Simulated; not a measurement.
# Al3GaN4: convergence and cost

This session on Al3GaN4 sets out to sweep the length of the Broyden history, then test the mixing preconditioner.

Computed with an electronic-structure code (DFT PBE, scalar-relativistic, plane waves, PAW, unless a step's input says otherwise).

2 further runs of the same task are left out: 1 that didn't finish, 1 set aside as unsound or not needed.

### 1 The starting structure

Symmetry: Pm, No. 6, monoclinic system. The conventional cell has a = 5.038 Å, b = 3.125 Å, c = 5.411 Å, α = 90.00°, β = 90.04°, γ = 90.00°. Al (site symmetry m) has 4 N at 1.87 to 1.90 Å as nearest neighbours. Al (site symmetry m) is surrounded by 4 N at 1.89 to 1.90 Å. Around Ga (site symmetry m) lie 4 N at 1.93 to 1.96 Å. N (site symmetry m) is surrounded by 3 Al at 1.89 Å and 1 Ga at 1.96 Å. N (site symmetry m) has 4 Al at 1.90 Å as nearest neighbours. Around N (site symmetry m) lie 2 Al at 1.87 to 1.89 Å and 2 Ga at 1.93 Å. N (site symmetry m) has 3 Al at 1.89 to 1.90 Å and 1 Ga at 1.95 Å as nearest neighbours.

Structure file:

```xyz
8
Lattice="5.0377 0.0000 0.0000 0.0000 3.1254 0.0000 -0.0034 0.0000 5.4112" Properties=species:S:1:pos:R:3 pbc="T T T"
Al    2.5188    1.5627    0.9052
Al    0.0010    1.5627    4.5181
Al    0.0034    0.0000    1.7943
Ga    2.5152    0.0000    3.6047
N     0.5526    0.0000    3.6054
N     0.6170    1.5627    0.9046
N     3.1503    1.5627    4.5523
N     3.1400    0.0000    1.7601
```

The structure comes from the Materials Project (structure only); it is used as listed.

### 2 The base input

input.yaml reads:

```yaml
crystal:
  lattice:
    - [5.0376935905, 0.0, 0.0]
    - [0.0, 3.12543778, 0.0]
    - [-0.0033559659, 0.0, 5.4111720837]
  atoms:
    - { symbol: Al, position: [0.50009873, 0.5, 0.16728039] }
    - { symbol: Al, position: [0.00076357, 0.5, 0.83496431] }
    - { symbol: Al, position: [0.00088655, 0.0, 0.3315828] }
    - { symbol: Ga, position: [0.49971489, 0.0, 0.66616374] }
    - { symbol: "N", position: [0.11013543, 0.0, 0.66629554] }
    - { symbol: "N", position: [0.12258652, 0.5, 0.16717386] }
    - { symbol: "N", position: [0.62590355, 0.5, 0.84127752] }
    - { symbol: "N", position: [0.62350976, 0.0, 0.32526284] }
basis:
  ecutwfc: 420
kpoints:
  mp_grid: { grid: [6, 8, 4] }
hamiltonian:
  xc: pbe
scf:
  occupations: { method: gaussian, width: 0.02 }
output:
  forces: true
  stress: true
  eigenvalues: true
  populations: true
```

Its results, from an earlier run: -867.5758 eV/atom at zero smearing, pressure 5.01 GPa, largest force 0.029 eV/Å, gap on the mesh 3.58 eV, in 7 SCF cycles and 14 s.

### 3 Length of the Broyden history: 3

Edit input.yaml of step 2 so:

```diff
@@ -22,2 +22,6 @@
   occupations: { method: gaussian, width: 0.02 }
+  mixing: { ndim: 3, algorithm: broyden }
+  max_iter: 120
+  lower_state_search: "off"
+  initial_density: { chi_scale: 0, normalization: atom }
 output:
@@ -26,2 +30 @@
   eigenvalues: true
-  populations: true
```

On the command line:

```
$ dft run input.yaml --threads 2 --pin off --max-ram 5120MiB --backend cpu --events-out ev --progress --plain --runs-dir out
```

The program printed, cut to the lines that bear on the results:

```text
Warning: RAYON_NUM_THREADS=2 ignored (pool sized by the plan → 2); use --threads N
[...]
Pseudopotentials: kind: paw
Pseudopotential: Al, paw, valence charge 3, recommended cutoff 420 eV (normal), Al.paw
Pseudopotential: Ga, paw, valence charge 13, recommended cutoff 420 eV (normal), Ga.paw
Pseudopotential: N, paw, valence charge 5, recommended cutoff 420 eV (normal), N.paw
Functional definition: PBE
[...]
Crystal: 8 atoms, lattice volume = 85.199 Å³
Basis set: ecut = 420 eV, 1681 PW (Γ), exchange–correlation on 72×48×80 points (8 copies of the dense FFT grid, shifted against one another)
Bands: 29, of which v1, the nominal top of the filled ones, is band 21 counted from 1 (20 counted from 0)
Symmetry: 2 space group operations
Space group: Pm (ITA 6), of the structure as read, at distance tolerance 4.4e-5 Å
k-points: 70 of 192 (time reversal used)
[...]
SCF iter   1: F=—  HF=-6949.813069 eV  |F-HF|=—  |Δ(HF+E_count)|=         —  Δρ=1.74e-1  dr2=3.09e1  ethr=3.10e-3  ⟨swp⟩=6.4  Hψ=9508  notcnv=0
[...]
SCF iter  10: F=-6940.606401 eV  HF=-6940.606401 eV  |F-HF|=4.81e-8  |Δ(HF+E_count)|=   1.75e-7  Δρ=9.30e-6  dr2=7.85e-8  ethr=2.38e-10  ⟨swp⟩=9.6  Hψ=10276  notcnv=0
[...]
SCF converged after 10 iterations
Stability not checked: this state was not tested for a lower state beside it, because the mixer in use, unlike msr1, does not test its closes by its own steps (another_mixer; see scf.mixing.algorithm and scf.lower_state_search)
Free energy (F): -6940.606401 eV
[...]
E sigma→0 (E₀):  -6940.606401 eV
Fermi energy:    9.609093 eV
[...]
--- Forces (eV/Å), atoms counted from 1 ---
  atom   1  Al    -0.00196130     0.00000000     0.01105509
  atom   2  Al     0.02338077     0.00000000     0.01798359
  atom   3  Al     0.01856073     0.00000000    -0.01855121
  atom   4  Ga    -0.02187231     0.00000000    -0.00512904
  atom   5  N     -0.00865879     0.00000000    -0.00538837
  atom   6  N      0.00563568     0.00000000     0.00443620
  atom   7  N     -0.01369319    -0.00000000    -0.00665768
  atom   8  N     -0.00134441    -0.00000000     0.00226999
[...]
--- Stress (GPa, compression-positive) ---
        5.017385       0.000000      -0.015091
        0.000000       5.015559       0.000000
       -0.015117       0.000000       5.000849
  P = ⅓ Tr σ = 5.0113 GPa (50.113 kbar)
--- Band table (eV; the first three rows and the last of 70) ---
  k-point 0: bands = ["-7.5406", "-6.1936", "-6.1477", "-5.2223", "-5.0705", "-4.9838", "-4.9032", "-4.2585", "-3.9351", "1.5385", "2.1913", "3.4621", "4.3020", "5.6166", "5.9507", "6.9029", "6.9441", "7.0928", "7.7329", "7.8176", "7.8211", "11.3971", "13.4006", "13.8316", "13.9099", [...]
[...]
```

It took 10 s on 2 threads of Intel Xeon at 2.70GHz, shared host; peak memory 0.42 GiB.

Result: -867.5758 eV/atom at zero smearing, pressure 5.01 GPa, largest force 0.029 eV/Å and a gap of 3.58 eV on the mesh.

### 4 Length of the Broyden history set to 5

Edit input.yaml of step 3 so:

```diff
@@ -22,3 +22,3 @@
   occupations: { method: gaussian, width: 0.02 }
-  mixing: { ndim: 3, algorithm: broyden }
+  mixing: { ndim: 5, algorithm: broyden }
   max_iter: 120
```

On the command line:

```
$ dft run input.yaml --threads 2 --pin off --max-ram 5120MiB --backend cpu --events-out ev --progress --plain --runs-dir out
```

The program printed, cut to the lines that bear on the results:

```text
Warning: RAYON_NUM_THREADS=2 ignored (pool sized by the plan → 2); use --threads N
[...]
Pseudopotentials: kind: paw
Pseudopotential: Al, paw, valence charge 3, recommended cutoff 420 eV (normal), Al.paw
Pseudopotential: Ga, paw, valence charge 13, recommended cutoff 420 eV (normal), Ga.paw
Pseudopotential: N, paw, valence charge 5, recommended cutoff 420 eV (normal), N.paw
Functional definition: PBE
[...]
Crystal: 8 atoms, lattice volume = 85.199 Å³
Basis set: ecut = 420 eV, 1681 PW (Γ), exchange–correlation on 72×48×80 points (8 copies of the dense FFT grid, shifted against one another)
Bands: 29, of which v1, the nominal top of the filled ones, is band 21 counted from 1 (20 counted from 0)
Symmetry: 2 space group operations
Space group: Pm (ITA 6), of the structure as read, at distance tolerance 4.4e-5 Å
k-points: 70 of 192 (time reversal used)
[...]
Free energy (F): -6940.606401 eV
[...]
E sigma→0 (E₀):  -6940.606401 eV
Fermi energy:    9.609120 eV
[...]
--- Forces (eV/Å), atoms counted from 1 ---
  atom   1  Al    -0.00189114     0.00000000     0.01100343
  atom   2  Al     0.02331634     0.00000000     0.01794058
  atom   3  Al     0.01852051     0.00000000    -0.01850831
  atom   4  Ga    -0.02186263     0.00000000    -0.00509992
  atom   5  N     -0.00886833     0.00000000    -0.00537930
  atom   6  N      0.00562507     0.00000000     0.00442433
  atom   7  N     -0.01353137    -0.00000000    -0.00639801
  atom   8  N     -0.00126496    -0.00000000     0.00202740
[...]
--- Stress (GPa, compression-positive) ---
        5.016734       0.000000      -0.015063
        0.000000       5.014972       0.000000
       -0.015089       0.000000       5.000137
  P = ⅓ Tr σ = 5.0106 GPa (50.106 kbar)
--- Band table (eV; the first three rows and the last of 70) ---
[... band rows left out ...]
[...]
```

It took 12 s on 2 threads of Intel Xeon at 2.70GHz, shared host; peak memory 0.42 GiB.

Result: -867.5758 eV/atom at zero smearing, pressure 5.01 GPa, largest force 0.029 eV/Å and a gap of 3.58 eV on the mesh.

### 5 Length of the Broyden history set to 8

Edit input.yaml of step 4 so:

```diff
@@ -22,3 +22,3 @@
   occupations: { method: gaussian, width: 0.02 }
-  mixing: { ndim: 5, algorithm: broyden }
+  mixing: { ndim: 8, algorithm: broyden }
   max_iter: 120
```

On the command line:

```
$ dft run input.yaml --threads 2 --pin off --max-ram 5120MiB --backend cpu --events-out ev --progress --plain --runs-dir out
```

The program printed, cut to the lines that bear on the results:

```text
Warning: RAYON_NUM_THREADS=2 ignored (pool sized by the plan → 2); use --threads N
[...]
Pseudopotentials: kind: paw
Pseudopotential: Al, paw, valence charge 3, recommended cutoff 420 eV (normal), Al.paw
Pseudopotential: Ga, paw, valence charge 13, recommended cutoff 420 eV (normal), Ga.paw
Pseudopotential: N, paw, valence charge 5, recommended cutoff 420 eV (normal), N.paw
Functional definition: PBE
[...]
Crystal: 8 atoms, lattice volume = 85.199 Å³
Basis set: ecut = 420 eV, 1681 PW (Γ), exchange–correlation on 72×48×80 points (8 copies of the dense FFT grid, shifted against one another)
Bands: 29, of which v1, the nominal top of the filled ones, is band 21 counted from 1 (20 counted from 0)
Symmetry: 2 space group operations
Space group: Pm (ITA 6), of the structure as read, at distance tolerance 4.4e-5 Å
k-points: 70 of 192 (time reversal used)
[...]
Free energy (F): -6940.606401 eV
[...]
E sigma→0 (E₀):  -6940.606401 eV
Fermi energy:    9.609088 eV
[...]
--- Forces (eV/Å), atoms counted from 1 ---
  atom   1  Al    -0.00190915     0.00000000     0.01100922
  atom   2  Al     0.02331959     0.00000000     0.01796344
  atom   3  Al     0.01852331     0.00000000    -0.01853111
  atom   4  Ga    -0.02186243     0.00000000    -0.00510394
  atom   5  N     -0.00883501     0.00000000    -0.00534775
  atom   6  N      0.00559644     0.00000000     0.00439363
  atom   7  N     -0.01354738    -0.00000000    -0.00644257
  atom   8  N     -0.00125809    -0.00000000     0.00206140
[...]
--- Stress (GPa, compression-positive) ---
        5.016755       0.000000      -0.015063
        0.000000       5.014998       0.000000
       -0.015089       0.000000       5.000177
  P = ⅓ Tr σ = 5.0106 GPa (50.106 kbar)
--- Band table (eV; the first three rows and the last of 70) ---
[... band rows left out ...]
[...]
```

Run time: 9.8 s. Hardware: 2 threads of Intel Xeon at 2.70GHz, shared host; peak memory 0.42 GiB.

Result: -867.5758 eV/atom at zero smearing, pressure 5.01 GPa, largest force 0.029 eV/Å and a gap of 3.58 eV on the mesh.

### 6 Length of the Broyden history set to 16

Edit input.yaml of step 5 so:

```diff
@@ -22,3 +22,3 @@
   occupations: { method: gaussian, width: 0.02 }
-  mixing: { ndim: 8, algorithm: broyden }
+  mixing: { ndim: 16, algorithm: broyden }
   max_iter: 120
```

On the command line:

```
$ dft run input.yaml --threads 2 --pin off --max-ram 5120MiB --backend cpu --events-out ev --progress --plain --runs-dir out
```

The program printed, cut to the lines that bear on the results:

```text
Warning: RAYON_NUM_THREADS=2 ignored (pool sized by the plan → 2); use --threads N
[...]
Pseudopotentials: kind: paw
Pseudopotential: Al, paw, valence charge 3, recommended cutoff 420 eV (normal), Al.paw
Pseudopotential: Ga, paw, valence charge 13, recommended cutoff 420 eV (normal), Ga.paw
Pseudopotential: N, paw, valence charge 5, recommended cutoff 420 eV (normal), N.paw
Functional definition: PBE
[...]
Crystal: 8 atoms, lattice volume = 85.199 Å³
Basis set: ecut = 420 eV, 1681 PW (Γ), exchange–correlation on 72×48×80 points (8 copies of the dense FFT grid, shifted against one another)
Bands: 29, of which v1, the nominal top of the filled ones, is band 21 counted from 1 (20 counted from 0)
Symmetry: 2 space group operations
Space group: Pm (ITA 6), of the structure as read, at distance tolerance 4.4e-5 Å
k-points: 70 of 192 (time reversal used)
[...]
Free energy (F): -6940.606401 eV
[...]
E sigma→0 (E₀):  -6940.606401 eV
Fermi energy:    9.609119 eV
[...]
--- Forces (eV/Å), atoms counted from 1 ---
  atom   1  Al    -0.00189412     0.00000000     0.01097513
  atom   2  Al     0.02326724     0.00000000     0.01794162
  atom   3  Al     0.01850907     0.00000000    -0.01850874
  atom   4  Ga    -0.02187010     0.00000000    -0.00508435
  atom   5  N     -0.00888301     0.00000000    -0.00546339
  atom   6  N      0.00566431     0.00000000     0.00450889
  atom   7  N     -0.01352727    -0.00000000    -0.00632454
  atom   8  N     -0.00126643    -0.00000000     0.00196859
[...]
--- Stress (GPa, compression-positive) ---
        5.016878       0.000000      -0.015054
        0.000000       5.015096       0.000000
       -0.015081       0.000000       5.000217
  P = ⅓ Tr σ = 5.0107 GPa (50.107 kbar)
--- Band table (eV; the first three rows and the last of 70) ---
[... band rows left out ...]
[...]
```

Wall time 9.8 s (2 threads of Intel Xeon at 2.70GHz, shared host); peak memory 0.42 GiB.

This run gives -867.5758 eV/atom at zero smearing, pressure 5.01 GPa, largest force 0.029 eV/Å and a gap of 3.58 eV on the mesh.

[end of part 1 of 2]
